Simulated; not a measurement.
# SiO2 (Cristobalite): a point defect seen from the nuclei (Y on a Si site), part 2 of 3

Wanted: the field gradients around Y on a Si site in SiO2 (Cristobalite), cell charge -1, before and after the neighbours move. The cell is a supercell built from an entry of the Crystallography Open Database (COD). Planned: a single point, then a relaxation, then a check of hubbard with dr2_threshold with ecutwfc.

DFT, PBE, plane-wave PAW, default files, scalar-relativistic, as far as a step names no other. Earlier steps stand in the parts before.

### Step 3. Ions relaxed

The input, input.yaml:

```yaml
crystal:
  lattice:
    - [0.0, 4.982, 6.963]
    - [4.982, 0.0, 6.963]
    - [4.982, 4.982, 0.0]
  atoms:
    - { symbol: "Y", position: [0.0, 0.0, 0.29897] }
    - { symbol: Si, position: [0.5, 0.5, 0.79897] }
    - { symbol: Si, position: [0.42397, 0.82603, 0.375] }
    - { symbol: Si, position: [0.92397, 0.32603, 0.875] }
    - { symbol: Si, position: [0.25, 0.25, 0.45103] }
    - { symbol: Si, position: [0.75, 0.75, 0.95103] }
    - { symbol: Si, position: [0.07603, 0.67397, 0.125] }
    - { symbol: Si, position: [0.57603, 0.17397, 0.625] }
    - { symbol: O, position: [0.020855, 0.157275, 0.082615] }
    - { symbol: O, position: [0.520855, 0.657275, 0.582615] }
    - { symbol: O, position: [0.385745, 0.042385, 0.354145] }
    - { symbol: O, position: [0.885745, 0.542385, 0.854145] }
    - { symbol: O, position: [0.407275, 0.270855, 0.489255] }
    - { symbol: O, position: [0.907275, 0.770855, 0.989255] }
    - { symbol: O, position: [0.292385, 0.635745, 0.967725] }
    - { symbol: O, position: [0.792385, 0.135745, 0.467725] }
    - { symbol: O, position: [0.114255, 0.457615, 0.282275] }
    - { symbol: O, position: [0.614255, 0.957615, 0.782275] }
    - { symbol: O, position: [0.092725, 0.229145, 0.667385] }
    - { symbol: O, position: [0.592725, 0.729145, 0.167385] }
    - { symbol: O, position: [0.207615, 0.864255, 0.395855] }
    - { symbol: O, position: [0.707615, 0.364255, 0.895855] }
    - { symbol: O, position: [0.479145, 0.342725, 0.760745] }
    - { symbol: O, position: [0.979145, 0.842725, 0.260745] }
total_charge: -1
kpoints:
  mp_grid: { grid: [3, 3, 3] }
scf:
  occupations: { method: fermi_dirac, width: 0.01 }
hamiltonian:
  xc: pbe
  pseudopotentials: { kind: paw }
output:
  forces: true
  stress: true
  populations: true
  efg: { quadrupole_moments_barn: { O: -0.02558 }, contact_densities: true }
  write_density: true
  write_potential: true
  elf: true
  volumetric_format: npy
relax:
  f_tol: 0.03
  max_steps: 40
```

Started as:

```sh
> dft run input.yaml --threads 1 --pin off --max-ram 3072MiB --backend cpu --events-out ev --progress --plain --runs-dir out
```

What it wrote:

```text
Warning: output.stress: scf.convergence.dr2_threshold = 1e-7 eV (the SCF's general default) is looser than the 2.4e-9 eV advised for a printed stress (1e-10 eV for each atom of the cell: 24). What an SCF threshold leaves in a stress goes as its square root, and in the free energy as the threshold itself, and one threshold admits the most on a small cell: of the crystals measured, under no hybrid functional and no lock of the moments, on runs that ended without the residual-converged pass, on stresses that held no estimate of that error, the worst erred by over 100 MPa in a component at 1e-7 eV an atom and by under 5 at 1e-10. Every solve of this run answers to scf.convergence.dr2_threshold, and the tensor of one is reported: a single SCF on the reported geometry and on this run's grids (its basis.xc_grid and basis.ecutrho_ratio typed), with scf.convergence.dr2_threshold at 2.4e-9 eV or tighter, prints it and tightens no other solve. Else set scf.convergence.dr2_threshold to 2.4e-9 eV or tighter. The threshold is an SCF's pass mark: one that does not reach it within its budget of iterations ends unconverged, or closes short of it on a stop that the run arms, and scf.convergence.dr2_threshold's page says what that costs each kind of run
Warning: RAYON_NUM_THREADS=1 ignored (pool sized by the plan → 1); use --threads N
Y: output.efg is read without spin–orbit coupling, which moves field gradients at and beside such atoms by some per cent and up to a factor of two; PAW files take it under magnetization.noncollinear and magnetization.spin_orbit
Engine: dft, aarch64-unknown-linux-gnu
Pseudopotentials: kind: paw
Pseudopotential: Y, paw, valence charge 11, recommended cutoff 420 eV (normal), Y.paw
Pseudopotential: Si, paw, valence charge 4, recommended cutoff 420 eV (normal), Si.paw
Pseudopotential: O, paw, valence charge 6, recommended cutoff 420 eV (normal), O.paw
Functional definition: PBE
  parameter kappa = 0.804
  parameter beta = 0.06672455060314922
  exchange = pbe_x(kappa = kappa, mu = beta*pi^2/3)
  correlation = pbe_c(beta = beta)
Crystal: 24 atoms, lattice volume = 345.648 Å³
Basis set: ecut = 420 eV, 6755 PW (Γ), exchange–correlation on 120×120×96 points (8 copies of the dense FFT grid, shifted against one another)
Bands: 92, of which v1, the nominal top of the filled ones, is band 68 counted from 1 (67 counted from 0)
Symmetry: 2 space group operations
Space group: C2 (ITA 5), of the structure as read, at distance tolerance 7.0e-5 Å
k-points: 10 of 27 (time reversal used)
Non-local potential: Y, projectors of the file, l = 0: 3, l = 1: 2, l = 2: 2, l = 3: 1
Non-local potential: Si, projectors of the file, l = 0: 2, l = 1: 2, l = 2: 2
Non-local potential: O, projectors of the file, l = 0: 2, l = 1: 2, l = 2: 1
PAW form: soft (Blöchl's): semilocal exchange-correlation on the pseudo side does not see the compensation charge
PAW one-centre angular grid: Y, 590 points (default); XC on 64 Gauss nodes
PAW one-centre angular grid: Si, 110 points (default); XC on 64 Gauss nodes
PAW one-centre angular grid: O, 110 points (default); XC on 64 Gauss nodes
Initial density: superposition of atomic densities (neutral atoms scaled as one to the charged cell's electrons: chi_scale 0, normalization atom), corrected by the library's trained network
Initial wavefunctions: pseudopotential atomic-orbital guess
Functional: x = pbe(κ = 0.804, μ = 0.2195149727645171), c = pbe(β = 0.06672455060314922)
SCF iter   1: F=—  HF=-17382.785605 eV  |F-HF|=—  |Δ(HF+E_count)|=         —  Δρ=1.69e-2  dr2=9.73e-1  ethr=1.77e-3  ⟨swp⟩=7.7  Hψ=4936  notcnv=0  defer=79
preconditioner: auto → Resta (q_TF=auto, 2.335 Å⁻¹)  ε∞=2.9  [insulator: Δε(μ)=3.586 eV  Ē_g=16.667 eV  σ=0.010 eV  W_gap=1.00  n_scr=68 (ndim 8)  ℏωp=23.1 eV  f_vac=0.248  D(μ)=0.00/eV (n_scr^D=0)  ε∞_Penn≈2.9  vacuum switching on, ρ_ref=2.0e-2 e/Å³]
SCF iter   2: F=—  HF=-17382.563296 eV  |F-HF|=—  |Δ(HF+E_count)|=   2.22e-1  Δρ=5.14e-3  dr2=9.54e-2  ethr=7.15e-4  ⟨swp⟩=2.8  Hψ=1613  notcnv=0  defer=188
SCF iter   3: F=—  HF=-17382.560053 eV  |F-HF|=—  |Δ(HF+E_count)|=   3.24e-3  Δρ=2.38e-3  dr2=2.84e-2  ethr=7.01e-5  ⟨swp⟩=3.8  Hψ=1297  notcnv=0  defer=188
SCF iter   4: F=—  HF=-17382.553984 eV  |F-HF|=—  |Δ(HF+E_count)|=   6.07e-3  Δρ=8.80e-4  dr2=2.12e-3  ethr=2.09e-5  ⟨swp⟩=3.6  Hψ=1348  notcnv=0  defer=188
SCF iter   5: F=—  HF=-17382.553786 eV  |F-HF|=—  |Δ(HF+E_count)|=   1.98e-4  Δρ=2.82e-4  dr2=1.63e-4  ethr=1.56e-6  ⟨swp⟩=2.0  Hψ=1632  notcnv=0  defer=188
SCF iter   6: F=—  HF=-17382.553888 eV  |F-HF|=—  |Δ(HF+E_count)|=   1.02e-4  Δρ=5.34e-5  dr2=7.85e-6  ethr=1.20e-7  ⟨swp⟩=2.0  Hψ=1297  notcnv=0  defer=188
SCF iter   7: F=-17382.553895 eV  HF=-17382.553896 eV  |F-HF|=1.08e-6  |Δ(HF+E_count)|=   7.84e-6  Δρ=2.44e-5  dr2=1.57e-6  ethr=5.77e-9  ⟨swp⟩=11.0  Hψ=6613  notcnv=0
SCF 1 converged in 7 iterations: F = -17382.553895 eV  dr2 = 1.57e-6
relax step   1: F+E_penalty+E_count = -17382.55389451 eV  Δ(F+E_penalty+E_count) = +0.000e0 eV  max|allowed force component| = 2.340e1 eV/Å  Δτ_max = 0.0000 Å  (7 SCF iters, dr2 threshold 2.25e-5 eV, accepted)
[... from here on, the SCF cycles and remarks between the steps are left out ...]
relax step   2: F+E_penalty+E_count = -17394.77504303 eV  Δ(F+E_penalty+E_count) = -1.222e1 eV  max|allowed force component| = 8.302e0 eV/Å  Δτ_max = 0.1948 Å  (6 SCF iters, dr2 threshold 1.00e-4 eV, accepted)
relax step   3: F+E_penalty+E_count = -17399.03998612 eV  Δ(F+E_penalty+E_count) = -4.265e0 eV  max|allowed force component| = 1.965e0 eV/Å  Δτ_max = 0.1954 Å  (7 SCF iters, dr2 threshold 1.00e-4 eV, accepted)
relax step   4: F+E_penalty+E_count = -17400.79329837 eV  Δ(F+E_penalty+E_count) = -1.753e0 eV  max|allowed force component| = 9.780e-1 eV/Å  Δτ_max = 0.2000 Å  (7 SCF iters, dr2 threshold 1.00e-4 eV, accepted)
relax step   5: F+E_penalty+E_count = -17401.08013162 eV  Δ(F+E_penalty+E_count) = -2.868e-1 eV  max|allowed force component| = 5.785e-1 eV/Å  Δτ_max = 0.2000 Å  (7 SCF iters, dr2 threshold 5.98e-5 eV, accepted)
relax step   6: F+E_penalty+E_count = -17401.13542713 eV  Δ(F+E_penalty+E_count) = -5.530e-2 eV  max|allowed force component| = 7.661e-1 eV/Å  Δτ_max = 0.1196 Å  (6 SCF iters, dr2 threshold 8.29e-5 eV, accepted)
relax step   7: F+E_penalty+E_count = -17401.18497240 eV  Δ(F+E_penalty+E_count) = -4.955e-2 eV  max|allowed force component| = 1.842e-1 eV/Å  Δτ_max = 0.0278 Å  (5 SCF iters, dr2 threshold 1.00e-4 eV, accepted)
relax step   8: F+E_penalty+E_count = -17401.18747402 eV  Δ(F+E_penalty+E_count) = -2.502e-3 eV  max|allowed force component| = 2.080e-1 eV/Å  Δτ_max = 0.0802 Å  (7 SCF iters, dr2 threshold 2.12e-6 eV, accepted)
relax step   9: F+E_penalty+E_count = -17401.19923227 eV  Δ(F+E_penalty+E_count) = -1.176e-2 eV  max|allowed force component| = 3.037e-2 eV/Å  Δτ_max = 0.0436 Å  (6 SCF iters, dr2 threshold 2.70e-6 eV, accepted)
relax step  10: F+E_penalty+E_count = -17401.19956071 eV  Δ(F+E_penalty+E_count) = -3.284e-4 eV  max|allowed force component| = 1.075e-2 eV/Å  Δτ_max = 0.0088 Å  (6 SCF iters, accepted)
NSCF: frozen V_eff on 10 k-points
the band table was solved once a step of the walk had ended and its energy, with any forces and stress, was formed, with the checks that follow a solve (5361 applications of the Hamiltonian). They found nothing against the state; the energy, forces and stress were not computed again (output.eigenvalues in the input reference)
SCF converged after 6 iterations
Free energy (F): -17401.199561 eV
Harris-Foulkes:  -17401.199561 eV  (|F-HF|=1.08e-8)
Internal energy: -17401.199561 eV  (E = F + TS)
E sigma→0 (E₀):  -17401.199561 eV
Fermi energy:    4.874520 eV
--- Per-component energies (eV) ---
[... 15 lines left out ...]
--- Forces (eV/Å), atoms counted from 1 ---
  atom   1  Y     -0.00106000    -0.00106000     0.00000000
  atom   2  Si    -0.00233990    -0.00233990     0.00000000
  atom   3  Si    -0.00451751    -0.00025996    -0.00144108
  atom   4  Si    -0.00482108     0.01075395     0.00904749
  atom   5  Si     0.00098028    -0.00767290    -0.00681258
  atom   6  Si    -0.00767290     0.00098028     0.00681258
[... 18 lines left out ...]
  max |Σ_I F_I| component: 1.81e-4 eV/Å
--- Stress (GPa, compression-positive) ---
        2.443040      -0.205961      -0.177463
       -0.205961       2.443040       0.177463
       -0.177464       0.177464       2.363040
  P = ⅓ Tr σ = 2.4164 GPa (24.164 kbar)
--- PAW observables at the nuclei: V_zz in 10²¹ V/m², potentials from the cell's mean, atoms counted from 1 ---
  atom   1  Y  V_zz =    -6.693013   η = 0.4844   by run symmetry: allowed
            electrostatic potential = -5710.604378 V   contact ρ = 443895.567885 e/Å³
  atom   2  Si V_zz =    -1.144547   η = 0.1426   by run symmetry: allowed
            electrostatic potential = -1354.218615 V   contact ρ = 12802.270724 e/Å³
  atom   3  Si V_zz =    -2.295757   η = 0.4426   by run symmetry: allowed
            electrostatic potential = -1354.635270 V   contact ρ = 12801.951625 e/Å³
  atom   4  Si V_zz =    -2.599982   η = 0.5760   by run symmetry: allowed
            electrostatic potential = -1354.712378 V   contact ρ = 12802.483927 e/Å³
  atom   5  Si V_zz =    +0.712148   η = 0.2986   by run symmetry: allowed
            electrostatic potential = -1354.159917 V   contact ρ = 12801.611223 e/Å³
  atom   6  Si V_zz =    +0.712148   η = 0.2986   by run symmetry: allowed
            electrostatic potential = -1354.159917 V   contact ρ = 12801.611223 e/Å³
  atom   7  Si V_zz =    -2.599982   η = 0.5760   by run symmetry: allowed
            electrostatic potential = -1354.712378 V   contact ρ = 12802.483927 e/Å³
  atom   8  Si V_zz =    -2.295757   η = 0.4426   by run symmetry: allowed
            electrostatic potential = -1354.635270 V   contact ρ = 12801.951625 e/Å³
  atom   9  O  V_zz =    +4.382377   η = 0.1290   by run symmetry: allowed   C_q = -2.7106 MHz
            electrostatic potential = -619.979793 V   contact ρ = 2156.350745 e/Å³
  atom  10  O  V_zz =    +8.973851   η = 0.1902   by run symmetry: allowed   C_q = -5.5505 MHz
            electrostatic potential = -618.702279 V   contact ρ = 2154.199789 e/Å³
  atom  11  O  V_zz =    +9.667774   η = 0.1663   by run symmetry: allowed   C_q = -5.9797 MHz
            electrostatic potential = -618.595954 V   contact ρ = 2153.667829 e/Å³
  atom  12  O  V_zz =    +9.364709   η = 0.2448   by run symmetry: allowed   C_q = -5.7923 MHz
            electrostatic potential = -618.686480 V   contact ρ = 2153.949031 e/Å³
  atom  13  O  V_zz =    +9.685093   η = 0.1815   by run symmetry: allowed   C_q = -5.9904 MHz
            electrostatic potential = -618.525028 V   contact ρ = 2153.655637 e/Å³
  atom  14  O  V_zz =    +8.683393   η = 0.4403   by run symmetry: allowed   C_q = -5.3709 MHz
            electrostatic potential = -618.655468 V   contact ρ = 2154.424820 e/Å³
  atom  15  O  V_zz =    +7.984771   η = 0.4923   by run symmetry: allowed   C_q = -4.9388 MHz
            electrostatic potential = -618.501200 V   contact ρ = 2154.803746 e/Å³
  atom  16  O  V_zz =    +4.794712   η = 0.0730   by run symmetry: allowed   C_q = -2.9656 MHz
            electrostatic potential = -619.955924 V   contact ρ = 2155.860519 e/Å³
  atom  17  O  V_zz =    +9.364709   η = 0.2448   by run symmetry: allowed   C_q = -5.7923 MHz
            electrostatic potential = -618.686480 V   contact ρ = 2153.949031 e/Å³
  atom  18  O  V_zz =    +9.667774   η = 0.1663   by run symmetry: allowed   C_q = -5.9797 MHz
            electrostatic potential = -618.595954 V   contact ρ = 2153.667829 e/Å³
  atom  19  O  V_zz =    +8.683393   η = 0.4403   by run symmetry: allowed   C_q = -5.3709 MHz
            electrostatic potential = -618.655468 V   contact ρ = 2154.424820 e/Å³
  atom  20  O  V_zz =    +9.685093   η = 0.1815   by run symmetry: allowed   C_q = -5.9904 MHz
            electrostatic potential = -618.525028 V   contact ρ = 2153.655637 e/Å³
  atom  21  O  V_zz =    +4.794712   η = 0.0730   by run symmetry: allowed   C_q = -2.9656 MHz
            electrostatic potential = -619.955924 V   contact ρ = 2155.860519 e/Å³
  atom  22  O  V_zz =    +7.984771   η = 0.4923   by run symmetry: allowed   C_q = -4.9388 MHz
            electrostatic potential = -618.501200 V   contact ρ = 2154.803746 e/Å³
  atom  23  O  V_zz =    +8.973851   η = 0.1902   by run symmetry: allowed   C_q = -5.5505 MHz
            electrostatic potential = -618.702279 V   contact ρ = 2154.199789 e/Å³
  atom  24  O  V_zz =    +4.382377   η = 0.1290   by run symmetry: allowed   C_q = -2.7106 MHz
            electrostatic potential = -619.979793 V   contact ρ = 2156.350745 e/Å³
--- Band table (eV; the first three rows and the last of 10) ---
[... 4 lines left out ...]
--- Relaxed structure (10 steps of the walk, 10 accepted, 0 SCFs on fresh bases) ---
  F+E_penalty+E_count = -17401.19956071 eV   max|allowed force component| = 1.075e-2 eV/Å
  atoms:
    - { symbol: Y, position: [-5.086495902320788e-19, -5.086495902320788e-19, 0.2883096039465359] }
    - { symbol: Si, position: [0.5000000000000001, 0.5000000000000001, 0.8266484984897725] }
    - { symbol: Si, position: [0.47481773091060914, 0.788770091268898, 0.39536832254159526] }
    - { symbol: Si, position: [0.9179765135307798, 0.34196849276609353, 0.8427053970486185] }
    - { symbol: Si, position: [0.2455599927809776, 0.24708421720747228, 0.4429743896749808] }
    - { symbol: Si, position: [0.7544400072190226, 0.7529157827925276, 0.9356185996634306] }
    - { symbol: Si, position: [0.08202348646922025, 0.6580315072339069, 0.10265040334549164] }
    - { symbol: Si, position: [0.525182269089391, 0.21122990873110215, 0.6589561447211023] }
    - { symbol: O, position: [0.06948027577990706, 0.185422663873335, 0.009455034341664004] }
    - { symbol: O, position: [0.5748295753001759, 0.6210022625221926, 0.6063806051217038] }
    - { symbol: O, position: [0.4239517954665022, 0.011898925462503818, 0.38860604254626613] }
    - { symbol: O, position: [0.828504379831597, 0.5880273499687971, 0.8063945642015066] }
    - { symbol: O, position: [0.3421860850708079, 0.3031590366349179, 0.540023766211438] }
    - { symbol: O, position: [0.9625568296174711, 0.7332340617058222, 0.917713979960593] }
    - { symbol: O, position: [0.2908608579883819, 0.6652142784809604, 0.9804044548433277] }
    - { symbol: O, position: [0.728814904653886, 0.19049561151359073, 0.494586426122312] }
    - { symbol: O, position: [0.17149562016840333, 0.41197265003120276, 0.22292629400190056] }
    - { symbol: O, position: [0.576048204533498, 0.9881010745374961, 0.8244567634752716] }
    - { symbol: O, position: [0.037443170382529006, 0.2667659382941777, 0.6135048712838869] }
    - { symbol: O, position: [0.6578139149291924, 0.6968409633650823, 0.18536888791716355] }
    - { symbol: O, position: [0.27118509534611407, 0.8095043884864093, 0.4138969422897887] }
    - { symbol: O, position: [0.7091391420116183, 0.3347857215190396, 0.9364795913126703] }
    - { symbol: O, position: [0.4251704246998242, 0.3789977374778077, 0.802212442944072] }
    - { symbol: O, position: [0.9305197242200931, 0.8145773361266653, 0.2643579739949059] }
--- Löwdin populations: 24 sites ---
  site symbol       q [e]
[... 24 lines left out ...]
  spilling = 0.012462 (of n_electrons = 136.000000)
```

It took 7.1 min on 1 thread of Arm Neoverse V1, shared host; peak memory 0.76 GiB.

The steps of the relaxation:

```csv
step,energy change (eV),largest force component (eV/Å)
1,0.0000,23.396
2,-12.2211,8.302
3,-16.4861,1.965
4,-18.2394,0.978
5,-18.5262,0.579
6,-18.5815,0.766
7,-18.6311,0.184
8,-18.6336,0.208
9,-18.6453,0.030
10,-18.6457,0.011
```

Largest displacement: 0.592 Å (atom 9 and its like, O); mean 0.376 Å.

State: gap on the mesh 5.26 eV, largest force 0.015 eV/Å, pressure 2.4 GPa.

Beside the values of step 2 (V_zz in 10²¹ V/m²):

```
site   atoms  V_zz, PBE  V_zz, PBE relaxed  η, PBE  η, PBE relaxed
   Y       1      -1.41              -6.69    0.35            0.48
  O9   9, 24       5.21               4.38    0.17            0.13
 O16  16, 21       5.18               4.79    0.21            0.07
 Si3    3, 8      -2.09              -2.30    0.14            0.44
 Si4    4, 7      -2.07              -2.60    0.14            0.58
 O15  15, 22       8.89               7.98    0.15            0.49
 O11  11, 18       9.09               9.67    0.11            0.17
 O13  13, 20       8.83               9.69    0.16            0.18
 O14  14, 19       8.90               8.68    0.17            0.44
 O12  12, 17       8.96               9.36    0.18            0.24
 O10  10, 23       9.24               8.97    0.03            0.19
 Si5    5, 6      -0.18               0.71    0.97            0.30
 Si2       2      -0.32              -1.14    0.46            0.14
```

Site by site (atoms counted from 1): 11 of 13, those nearest the defect, the farthest of each element and the two largest gradients.

| site | atoms | distance from the defect (Å) | V_zz (10²¹ V/m²) | η | C_Q (MHz) |
| --- | --- | --- | --- | --- | --- |
| Y | 1 | 0.00 | -6.69 | 0.48 | – |
| O16 | 16, 21 | 2.08 | 4.79 | 0.07 | -2.97 (¹⁷O) |
| O9 | 9, 24 | 2.11 | 4.38 | 0.13 | -2.71 (¹⁷O) |
| O15 | 15, 22 | 3.22 | 7.98 | 0.49 | -4.94 (¹⁷O) |
| Si4 | 4, 7 | 3.23 | -2.60 | 0.58 | – |
| Si3 | 3, 8 | 3.47 | -2.30 | 0.44 | – |
| O11 | 11, 18 | 4.04 | 9.67 | 0.17 | -5.98 (¹⁷O) |
| O14 | 14, 19 | 4.06 | 8.68 | 0.44 | -5.37 (¹⁷O) |
| O13 | 13, 20 | 4.22 | 9.69 | 0.18 | -5.99 (¹⁷O) |
| O10 | 10, 23 | 4.66 | 8.97 | 0.19 | -5.55 (¹⁷O) |
| Si2 | 2 | 4.79 | -1.14 | 0.14 | – |

Direction of the V_zz axis (Cartesian unit vector):

```csv
site,atom,x,y,z
Y,1,-0.30,0.30,0.91
Si2,2,-0.38,0.38,0.84
Si3,3,-0.12,0.52,0.85
Si4,4,0.02,1.00,-0.05
Si5,5,0.27,0.38,0.89
O9,9,0.05,1.00,-0.04
O10,10,0.27,0.71,-0.66
O11,11,0.82,-0.28,0.49
O12,12,0.84,-0.10,0.54
O13,13,0.31,0.80,0.52
```

The sizes of the gradients above 0.15 moved by 10 % in the median, over a factor of two at the site that moves most (small gradients counted from 0.15; Y, -1.41 to -6.69), with a change of sign at Si5.

Density in a lattice plane of the grid's cell (edges 8.56 and 8.56 Å, at 0.806 of the third edge), which holds Si and O.

Values in e/Å³, 12 rows by 12 columns:
```
0.02 0.01 0.01 0.01 0.00 0.01 0.12 1.82 2.17 0.25 0.09 0.07
0.23 0.03 0.03 0.05 0.02 0.01 0.01 0.08 0.40 0.36 0.21 0.48
1.06 0.20 0.04 0.13 0.14 0.05 0.02 0.03 0.20 0.43 0.22 0.46
0.32 0.30 0.06 0.08 0.28 0.25 0.10 0.03 0.22 2.37 1.58 0.21
0.07 0.06 0.05 0.07 0.18 0.28 0.29 0.15 0.08 1.34 7.53 1.19
0.17 0.02 0.02 0.15 0.81 0.66 0.09 0.33 0.21 0.21 1.55 1.88
0.23 0.03 0.01 0.07 1.90 5.79 0.98 0.28 0.62 0.45 0.26 0.45
0.23 0.11 0.02 0.02 0.26 4.02 3.21 0.30 0.29 0.64 0.46 0.15
0.36 0.25 0.07 0.03 0.06 0.29 0.87 0.29 0.06 0.13 0.22 0.25
0.14 0.18 0.10 0.03 0.04 0.19 0.35 0.18 0.04 0.02 0.03 0.05
0.02 0.05 0.05 0.03 0.02 0.21 1.85 1.00 0.10 0.02 0.01 0.01
0.00 0.01 0.01 0.01 0.01 0.06 1.66 7.14 0.86 0.05 0.02 0.01
```
Columns run along the first of these edges and rows up along the second, over one cell in 12 and 12 even steps from the bottom left corner. Atoms in the plane (fractional): Si at (0.50, 0.50), O at (0.83, 0.59), O at (0.58, 0.99), O at (0.43, 0.38).

ELF in the same plane.

Ten even steps from ' ' (0.00) to '@' (0.86):
```
                      ==%%@@####@@##::    ....  
..                      --##@@@@@@%%==....==**==
**::    ..::..            ..--++####++::::**%%%%
@@##::    --==::..              ..::::..::++%%@@
@@@@**..  ::====--..          ..--====--..--##@@
@@@@%%--    --++++::..        ::**%%@@@@##::::**
++%%%%++      ::++==::..::..    ++@@@@%%@@%%--..
  ::==::      ..::--::..::::..  ..##@@**--%%%%--
::          ::==----..  ....::..  ..##@@**##@@##
++..        ++%%%%%%**::::....::::..::**@@@@@@%%
++..        ++@@@@@@@@@@==....++++==--::==##@@%%
--..        ..**@@%%==%%@@++..**######**....::--
......        ::##@@**++%%%%==--**%%%%##++....  
..::::..        ..**@@@@@@%%++..::**####**::....
::::::::..        ..==##%%%%**::  ..==**==::..::
--::......          ..::--==--::      ::::....::
..::......        ..==**++--::..                
                  ..++%%@@@@##--..              
                    ++@@@@%%@@%%==..            
                    ::%%@@##--%%%%==            
```
Columns run along the first of these edges and rows up along the second, over one cell in 24 and 20 even steps from the bottom left corner. Atoms in the plane (fractional): Si at (0.50, 0.50), O at (0.83, 0.59), O at (0.58, 0.99), O at (0.43, 0.38).

Both are smooth fields of the valence electrons: close to the nuclei they are not physical.

Outside the cores ELF peaks at 0.87 beside O, off the lines to its neighbours, 0.6 Å from O; 0.86 in the shell around O, 0.6 Å from O; 0.86 on the O–Si line, 0.7 Å from O.

[end of part 2 of 3]
